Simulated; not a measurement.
# TiSe: relaxation and properties, part 2 of 2

Aim: for TiSe, relax cell and atoms and compute bands, density of states and charges.

DFT r2SCAN, scalar-relativistic, plane waves, PAW. The steps go on from the part before.

### Step 4. Changing settings: mp_grid.shift [0.5, 0.5, 0.5], mixing.algorithm anderson, mixing.beta 0.3, mixing.ndim 8

input.yaml

```yaml
crystal:
  lattice:
    - [3.5853254732, 0.0, 0.0]
    - [-1.7926627366, 3.1049829406, 0.0]
    - [0.0, 0.0, 6.4529871766]
  atoms:
    - { symbol: Ti, position: [0.0, 0.0, 0.0], spin: 0.74 }
    - { symbol: Ti, position: [0.0, 0.0, 0.5], spin: 0.74 }
    - { symbol: Se, position: [0.3333333333, 0.6666666667, 0.25] }
    - { symbol: Se, position: [0.6666666667, 0.3333333333, 0.75] }
basis:
  ecutwfc: 500
kpoints:
  mp_grid: { grid: [15, 15, 8], shift: [0.5, 0.5, 0.5] }
hamiltonian:
  xc: r2scan
scf:
  occupations: { method: gaussian, width: 0.1 }
  mixing: { algorithm: anderson, beta: 0.3, ndim: 8 }
output:
  forces: true
  eigenvalues: true
  stress: true
magnetization:
  spin_polarized: true
```

Started as:

```
> dft run input.yaml --threads 1 --pin off --max-ram 2560MiB --backend cpu --events-out ev --progress --plain --runs-dir out
```

Log (excerpt; [...] marks lines left out):

```text
Warning: crystal.symmetry: narrowed to the stabiliser of the k-point mesh — unitary ops 24 → 8; excluded 16 operations that carry a point of the 15×15×8 mesh (shift [0.5, 0.5, 0.5]) off the mesh (the run samples exactly the mesh kpoints.mp_grid names, as under crystal.symmetry.detect: [...]
Warning: RAYON_NUM_THREADS=1 ignored (pool sized by the plan → 1); use --threads N
[...]
Pseudopotentials: kind: paw
Pseudopotential: Ti, paw, valence charge 12, recommended cutoff 500 eV (meta_gga), Ti.paw
Pseudopotential: Se, paw, valence charge 16, recommended cutoff 500 eV (meta_gga), Se.paw
Functional definition: r2SCAN
[...]
Crystal: 4 atoms, lattice volume = 71.837 Å³
Basis set: ecut = 500 eV, 1871 PW (Γ), exchange–correlation on 108×108×192 points (64 copies of the dense FFT grid, shifted against one another)
Bands: 35, of which v1, the nominal top of the filled ones, is band 28 counted from 1 (27 counted from 0)
Symmetry: 8 space group operations
k-points: 256 of 1800
[...]
Starting moments: Σ|m| = 1.48 μB on 2 of 4 sites
[...]
SCF converged after 18 iterations
Magnetization: 2.0786 μB (29.0393 up, 26.9607 down)
Absolute magnetization: 2.2062 μB (∫|ρ↑−ρ↓|, with the PAW one-centre terms)
Spin contamination: 0.0520 ħ² per cell (⟨S²⟩ above its minimum at these occupations)
Per-site moments (μB) at R_I (Å): [(0.8167851221480119, 1.0825605027172196), (0.8167851221480105, 1.0825605027172196), (-0.020048228997753458, 1.0825605027172196), (-0.02004822899775349, 1.0825605027172196)]
Free energy (F): -15969.874458 eV
[...]
E sigma→0 (E₀):  -15969.867010 eV
Entropy (-TS):   -0.014896 eV (-3.724 meV/atom)
Fermi energy:    14.022779 eV
[...]
--- Forces (eV/Å), atoms counted from 1 ---
  atom   1  Ti     0.00000000     0.00000000    -0.00000000
  atom   2  Ti     0.00000000     0.00000000     0.00000000
  atom   3  Se     0.00179564    -0.00103672     0.00000000
  atom   4  Se    -0.00179564     0.00103672    -0.00000000
[...]
--- Stress (GPa, compression-positive) ---
        0.260606      -0.001921      -0.000000
       -0.001921       0.258388      -0.000000
       -0.000000      -0.000000       0.133718
  P = ⅓ Tr σ = 0.2176 GPa (2.176 kbar)
--- Band table (eV; the first three rows and the last of 512) ---
[...]
```

Wall time 2.1 min (1 thread of Intel Xeon 6975P-C (Granite Rapids), shared host); peak memory 1.4 GiB.

```csv
run,ending,energy change,pressure (GPa),gap (eV),abs. moment (μB),force (eV/Å),cycles,time
step 3,converged,0,0.0,0.00,2.13,0.00,-,4.4 min
variant,converged,+0.1 meV/atom,0.2,0.00,2.21,0.00,18,2.1 min
```

Changing the k-point mesh and mixing moves the energy by +0.1 meV/atom, and the absolute moment goes from 2.13 to 2.21 μB. The energy is not variational in the mesh, so the sign tells nothing.

### Step 5. Bands, states and charges

input.yaml

```yaml
crystal:
  lattice:
    - [3.5853254732, 0.0, 0.0]
    - [-1.7926627366, 3.1049829406, 0.0]
    - [0.0, 0.0, 6.4529871766]
  atoms:
    - { symbol: Ti, position: [0.0, 0.0, 0.0], spin: 0.86 }
    - { symbol: Ti, position: [0.0, 0.0, 0.5], spin: 0.86 }
    - { symbol: Se, position: [0.3333333333, 0.6666666667, 0.25] }
    - { symbol: Se, position: [0.6666666667, 0.3333333333, 0.75] }
basis:
  ecutwfc: 500
kpoints:
  mp_grid: { grid: [15, 15, 8] }
  band_path:
    path:
      - [[0.0, 0.0, 0.0], [0.5, 0.0, 0.0], [0.33333333, 0.33333333, 0.0], [0.0, 0.0, 0.0], [0.0, 0.0, 0.5], [0.5, 0.0, 0.5], [0.33333333, 0.33333333, 0.5], [0.0, 0.0, 0.5]]
      - [[0.5, 0.0, 0.5], [0.5, 0.0, 0.0]]
      - [[0.33333333, 0.33333333, 0.5], [0.33333333, 0.33333333, 0.0]]
    npoints: 14
hamiltonian:
  xc: r2scan
scf:
  occupations: { method: gaussian, width: 0.1 }
  n_extra_bands: 10
output:
  forces: true
  stress: true
  eigenvalues: true
  populations: true
  dos: { projected: true, de: 0.02, nscf_kmesh: { grid: [23, 23, 12] } }
  bader: true
magnetization:
  spin_polarized: true
checkpoint:
  read: start.run
  write: ck
  compress: false
  write_wavefunctions: false
  write_every: 100000
```

Started as:

```
> dft run input.yaml --threads 1 --pin off --max-ram 2560MiB --backend cpu --events-out ev --progress --plain --runs-dir out
```

Log:

```text
Warning: checkpoint.read: spin seed differs: saved ea071aa6c8e9…, current efc7f5f225cb…; the loaded state replaces the seed-built initial guess (but the starting_ns of a DFT+U solve that opens without the state's occupation matrices), so the run may converge into the producing seed's basin, or, where the symmetry group that follows from this deck's starting moments and starting_ns does not hold the saved magnetisation, lose that magnetisation at its first build. Where atoms have moved since the state was saved, this difference can also decide whether moments are moved with them. A self-consistent run of this deck without the state starts from its starting moments and, under a DFT+U term, its starting_ns
Warning: RAYON_NUM_THREADS=1 ignored (pool sized by the plan → 1); use --threads N
scf.n_extra_bands = 10 over 28 filled bands (N_el = 56.0): the run solves 38 bands
Engine: dft, x86_64-unknown-linux-gnu
Pseudopotentials: kind: paw
Pseudopotential: Ti, paw, valence charge 12, recommended cutoff 500 eV (meta_gga), Ti.paw
Pseudopotential: Se, paw, valence charge 16, recommended cutoff 500 eV (meta_gga), Se.paw
Functional definition: r2SCAN
  parameter k0 = 0.174
  parameter k1 = 0.065
  parameter a1 = 4.9479
  exchange = r2scan_x(k0 = k0, k1 = k1, a1 = a1)
  correlation = r2scan_c
Crystal: 4 atoms, lattice volume = 71.837 Å³
Basis set: ecut = 500 eV, 1871 PW (Γ), exchange–correlation on 108×108×192 points (64 copies of the dense FFT grid, shifted against one another)
Bands: 38, of which v1, the nominal top of the filled ones, is band 28 counted from 1 (27 counted from 0)
Symmetry: 24 space group operations
Space group: P63/mmc (ITA 194), of the structure as read, at distance tolerance 4.2e-5 Å
Magnetic group: BNS 194.263 (UNI 1493), of the structure as read, at distance tolerance 4.2e-5 Å
k-points: 135 of 1800
Non-local potential: Ti, projectors of the file, l = 0: 3, l = 1: 2, l = 2: 3, l = 3: 1
Non-local potential: Se, projectors of the file, l = 0: 2, l = 1: 2, l = 2: 3, l = 3: 1
PAW form: soft (Blöchl's): semilocal exchange-correlation on the pseudo side does not see the compensation charge
PAW frozen core: Ti, regenerated for the run's functional (the file was generated under x = pbe(κ = 0.804, μ = 0.2195149727645171), c = pbe(β = 0.06672455060314922))
PAW frozen core: Se, regenerated for the run's functional (the file was generated under x = pbe(κ = 0.804, μ = 0.2195149727645171), c = pbe(β = 0.06672455060314922))
PAW one-centre angular grid: Ti, 590 points (default); XC on 160 Gauss nodes
PAW one-centre angular grid: Se, 590 points (default); XC on 160 Gauss nodes
Initial density: read from a saved state, or passed on in memory by an earlier SCF of this step, an earlier step, the calling program or the single point that the run made first
Stability of the state it starts from, as read at its close in the collinear treatment: not read, because the mixer in use, unlike msr1, does not test its closes by its own steps (another_mixer); its run was given moments
Starting moments: Σ|m| = 1.72 μB on 2 of 4 sites; this step starts from the density that it was given
Initial wavefunctions: pseudopotential atomic-orbital guess
Functional: x = r2scan, c = r2scan; τ floored in thin density (d = 2e-4 eV/Å³)
iter 1 solved again at ethr=2.60e-8 eV; its pass at ethr=3.10e-3 eV (dr2=1.45e-5 eV) is discarded
SCF iter   1: F=—  HF=-15969.874947 eV  |F-HF|=—  |Δ(HF+E_count)|=         —  Δρ=1.49e-7 (↑1.49e-7 ↓1.36e-7)  dr2=2.21e-11  dr2_τ=7.19e-13  dr2_m=1.78e-12  M=1.993 μB ∫|m|=2.137 μB  β_m=1.20  ethr=2.60e-8  ⟨swp⟩=3.1  Hψ=58509  notcnv=0
eigensolver tolerance schedule: the retry pair's looser diagonalisation over-reported the residual by 658541.83 of it (diagonalisation noise at an unbounded share of the residual, at the tolerance the schedule requests for it); recorded, not acted on — ethr = c·dr2/N_el stays at c = 1.0e-1
preconditioner: auto → Kerker (q_TF=auto, 2.617 Å⁻¹)  [metal: Δε(μ)=0.006 eV  Ē_g=8.804 eV  σ=0.100 eV  W_gap=0.03  n_scr=22 (ndim 8)  ℏωp=19.6 eV  f_vac=0.000  D(μ)=2.90/eV (n_scr^D=22)]
spin=Collinear: Kerker preconditioning applied to the charge; magnetization (m = ρ↑ − ρ↓) channel mixes plain (no charge-response kernel on spin).
SCF iter   2: F=-15969.874947 eV  HF=-15969.874947 eV  |F-HF|=9.09e-12  |Δ(HF+E_count)|=   1.96e-8  Δρ=4.65e-8 (↑4.36e-8 ↓4.65e-8)  dr2=2.13e-12  dr2_τ=5.98e-13  dr2_m=6.79e-13  M=1.993 μB ∫|m|=2.137 μB  ethr=1.00e-12  ⟨swp⟩=5.2  Hψ=33059  notcnv=0
SCF 1 converged in 2 iterations: F = -15969.874947 eV  dr2 = 2.13e-12
this state was not tested for a lower state beside it, because the mixer in use, unlike msr1, does not test its closes by its own steps (another_mixer; see scf.mixing.algorithm and scf.lower_state_search)
NSCF: frozen V_eff on 129 k-points
NSCF: frozen V_eff on 392 k-points
SCF converged after 2 iterations
Magnetization: 1.9930 μB (28.9965 up, 27.0035 down)
Absolute magnetization: 2.1280 μB (∫|ρ↑−ρ↓|, with the PAW one-centre terms)
Spin contamination: 0.0559 ħ² per cell (⟨S²⟩ above its minimum at these occupations)
Per-site moments (μB) at R_I (Å): [(0.7855858753409518, 1.0825605027172196), (0.7855858753409525, 1.0825605027172196), (-0.02105047867454605, 1.0825605027172196), (-0.02105047867454598, 1.0825605027172196)]
Free energy (F): -15969.874947 eV
Harris-Foulkes:  -15969.874947 eV  (|F-HF|=9.09e-12)
Internal energy: -15969.860422 eV  (E = F + TS)
E sigma→0 (E₀):  -15969.867685 eV
Entropy (-TS):   -0.014525 eV (-3.631 meV/atom)
Fermi energy:    14.016428 eV
--- Per-component energies (eV) ---
  E_band       = -998.672008
  E_kinetic    = 789.868255
  E_local      = -5885.077365  (includes V_loc(G=0)·N_el)
  E_nonlocal   = -1170.674118
  E_hartree    = 2835.354285
  E_xc         = -385.864321
  E_vxc        = -481.286044  (∫ρ·V_xc dr)
  E_paw        = -5966.534216  (= ΣΔE_a)
  E_vpaw       = 49.380894  (= ΣTr[D̂ρ^β])
  E_aug_tail   = -0.000236  (compensation charges beyond the density's cutoff)
  E_vtau       = 28.407981  (kinetic-family band-sum trace: ∫τ·v_τ [+ j·A + Jᵃ·Aᵃ] dr)
  E_ewald      = -6182.896251
  E_core_change = -4.036455  (= ΣΔE_core)
  E_smearing   = -0.014525  (= −TS)
  E_closure    = -0.000000  (closes the sum)
  Σ components = -15969.874947   (vs F -15969.874947, Δ=0.00e0)
--- Forces (eV/Å), atoms counted from 1 ---
  atom   1  Ti     0.00000000     0.00000000     0.00000000
  atom   2  Ti     0.00000000    -0.00000000     0.00000000
  atom   3  Se     0.00000000     0.00000000     0.00000000
  atom   4  Se     0.00000000    -0.00000000     0.00000000
  max |Σ_I F_I| component: 1.39e-17 eV/Å
--- Stress (GPa, compression-positive) ---
        0.011885       0.000000      -0.000000
       -0.000000       0.011885       0.000000
       -0.000000       0.000000       0.017951
  P = ⅓ Tr σ = 0.0139 GPa (0.139 kbar)
--- Band table (eV; the first three rows and the last of 270) ---
  k-point 0 ↑: bands = ["-46.3015", "-46.2888", "-35.8206", "-35.8206", "-35.8203", "-35.8203", "-35.8141", "-35.8137", "-35.8002", "-35.8002", "-35.8000", "-35.8000", "-21.6046", "-21.6046", "-21.5880", "-21.5880", "-21.5364", "-21.3731", "-2.4342", "-1.1658", "5.9856", "9.6988", "9.6988", "11.0615", "12.0379", "12.0379", "12.0548", "12.9825", "12.9825", "13.2826", "13.2826", "14.5184", "14.5184", "15.8675", "17.2096", "17.6059", "17.6083", "17.6083"]
  k-point 1 ↑: bands = ["-46.3011", "-46.2893", "-35.8206", "-35.8206", "-35.8203", "-35.8203", "-35.8141", "-35.8137", "-35.8002", "-35.8002", "-35.8000", "-35.8000", "-21.6040", "-21.6040", "-21.5887", "-21.5887", "-21.5302", "-21.3795", "-2.3951", "-1.2279", "6.1273", "9.7481", "9.7481", "10.5801", "11.7951", "11.7951", "12.4013", "13.0147", "13.0147", "13.4648", "13.4648", "14.5789", "14.5789", "15.6368", "17.4524", "17.4948", "17.4948", "17.8151"]
  k-point 2 ↑: bands = ["-46.2997", "-46.2906", "-35.8205", "-35.8205", "-35.8203", "-35.8203", "-35.8140", "-35.8137", "-35.8001", "-35.8001", "-35.8000", "-35.8000", "-21.6022", "-21.6022", "-21.5905", "-21.5905", "-21.5127", "-21.3973", "-2.2812", "-1.3959", "6.5327", "9.7267", "9.8950", "9.8950", "11.3365", "11.3365", "12.9194", "13.1079", "13.1079", "13.6362", "13.6362", "14.8748", "14.8748", "15.1345", "17.1691", "17.1691", "18.0795", "18.2591"]
  k-point 134 ↓: bands = ["-45.3025", "-45.3025", "-35.8239", "-35.8239", "-35.8233", "-35.8233", "-35.8197", "-35.8197", "-35.8050", "-35.8050", "-35.8049", "-35.8049", "-20.6592", "-20.6592", "-20.5290", "-20.5290", "-20.5266", "-20.5266", "-0.7724", "-0.7724", "7.6762", "7.6762", "8.0886", "8.0886", "9.0863", "9.0863", "14.4505", "14.4505", "15.1505", "15.1505", "15.8448", "15.8448", "16.2035", "16.2035", "18.1426", "18.1426", "19.6360", "19.6360"]
--- Löwdin populations: 4 sites ---
  site symbol       q [e]    m [muB]
     0     Ti     11.4608     1.0369
     1     Ti     11.4608     1.0369
     2     Se     16.4029    -0.0643
     3     Se     16.4029    -0.0643
  spilling = 0.004868 (of n_electrons = 56.000000)
--- Bader charges: 4 sites ---
  site symbol  charge [e]  shift [e]    m [muB]
     0     Ti      1.3882     0.0001     0.8773
     1     Ti      1.3882     0.0001     0.8773
     2     Se     -1.3882     0.0001     0.1192
     3     Se     -1.3883     0.0001     0.1192
  estimated error of the sums over rays = 5.5e-4 e
```

Wall time 1.7 min (1 thread of Intel Xeon 6975P-C (Granite Rapids), shared host); peak memory 1.4 GiB.

start.run is the saved state of the run that this one goes on from.

Per atom:

```csv
atom,moment in the atom's sphere (μB),Löwdin electrons,Bader charge (e),Bader volume (Å³)
Ti1,0.79,11.46,+1.39,11.0
Ti2,0.79,11.46,+1.39,11.0
Se3,-0.02,16.40,-1.39,24.9
Se4,-0.02,16.40,-1.39,24.9
```

The Löwdin counts miss 0.27 of the 56 electrons, which the atomic orbitals do not span, so they are no charges.

From bands.tsv, the levels nearest the Fermi level at the path's corners, in eV from the Fermi level:

| point | band 26 dn | band 27 up | band 28 up | band 27 dn | band 29 up | band 30 up | band 28 dn | band 31 up |
| --- | --- | --- | --- | --- | --- | --- | --- | --- |
| Γ | -1.99 | -1.96 | -1.03 | -1.65 | -1.03 | -0.73 | 0.09 | -0.73 |
| M | -3.60 | -2.21 | -1.06 | -1.55 | 0.24 | 0.50 | 0.31 | 0.81 |
| K | -4.96 | -0.44 | -0.44 | 0.54 | 0.09 | 0.09 | 1.01 | 0.15 |
| Γ | -1.99 | -1.96 | -1.03 | -1.65 | -1.03 | -0.73 | 0.09 | -0.73 |
| A | -3.39 | -0.59 | -0.59 | 0.25 | -0.59 | -0.59 | 0.25 | -0.03 |
| L | -4.07 | -1.50 | -1.50 | -0.56 | 0.58 | 0.58 | -0.56 | 1.14 |
| H | -4.93 | -0.96 | -0.96 | 0.43 | 0.70 | 0.70 | 0.43 | 0.78 |
| A | -3.39 | -0.59 | -0.59 | 0.25 | -0.59 | -0.59 | 0.25 | -0.03 |
| L | -4.07 | -1.50 | -1.50 | -0.56 | 0.58 | 0.58 | -0.56 | 1.14 |
| M | -3.60 | -2.21 | -1.06 | -1.55 | 0.24 | 0.50 | 0.31 | 0.81 |
| H | -4.93 | -0.96 | -0.96 | 0.43 | 0.70 | 0.70 | 0.43 | 0.78 |
| K | -4.96 | -0.44 | -0.44 | 0.54 | 0.09 | 0.09 | 1.01 | 0.15 |

States per cell in windows of 1 eV, from dos.tsv and pdos.tsv (zero at the Fermi level):

```csv
from,to,total,Ti 3d,Se 4p
-8,-7,0.84,0.10,0.58
-7,-6,2.65,0.31,1.97
-6,-5,2.74,0.45,2.13
-5,-4,4.30,1.01,3.18
-4,-3,1.31,0.28,1.00
-3,-2,0.18,0.05,0.13
-2,-1,1.40,1.26,0.05
-1,0,2.58,2.34,0.11
0,1,4.33,3.88,0.23
1,2,5.56,4.83,0.36
2,3,4.03,3.03,0.58
```

The solved bands begin to run out at 3.2 eV, so nothing above is shown.

Below -8 eV lie 40 or so more states.

### Step 6. Results

What follows sums up all 2 parts. Changes of volume or cell count from the first structure of part 1.

```
                                                                                                                  quantity                                                                       value
                                                                                                              relaxed cell  a = 3.585 Å, b = 3.585 Å, c = 6.453 Å, α = 90.00°, β = 90.00°, γ = 120.00°
                                                                                                      space group (0.01 Å)                                                          P6_3/mmc (No. 194)
                                                                                                                    volume                                                               17.96 Å³/atom
                                                   formation energy (elements from runs with the same settings, not shown)                                                               -1.22 eV/atom
                                                                                                              total moment                                                                1.99 μB/cell
                                                                                                                       gap                                                                none (metal)
                                                                                                 states at the Fermi level                                                        2.96 per eV per cell
                                                                                                             Bader charges                                                        Ti +1.39, Se -1.39 e
step 4, run with mp_grid.shift [0.5, 0.5, 0.5], mixing.algorithm anderson, mixing.beta 0.3, mixing.ndim 8 (against step 3)                +0.1 meV/atom; the absolute moment goes from 2.13 to 2.21 μB
```

In words: The cell grew by 5.3 % in volume on relaxing. The shape changed too: the edges of the input's cell moved by +0.7, +0.7, +3.7 %. Bands cross the Fermi level: a metal at this level of theory. Of the projected weight within 0.25 eV of the Fermi level, the largest part is Ti 3d (93 %). Bader charges reach 1.4 e, so charge transfer in this metal is strong. The magnetic state reached may not be the lowest one. 
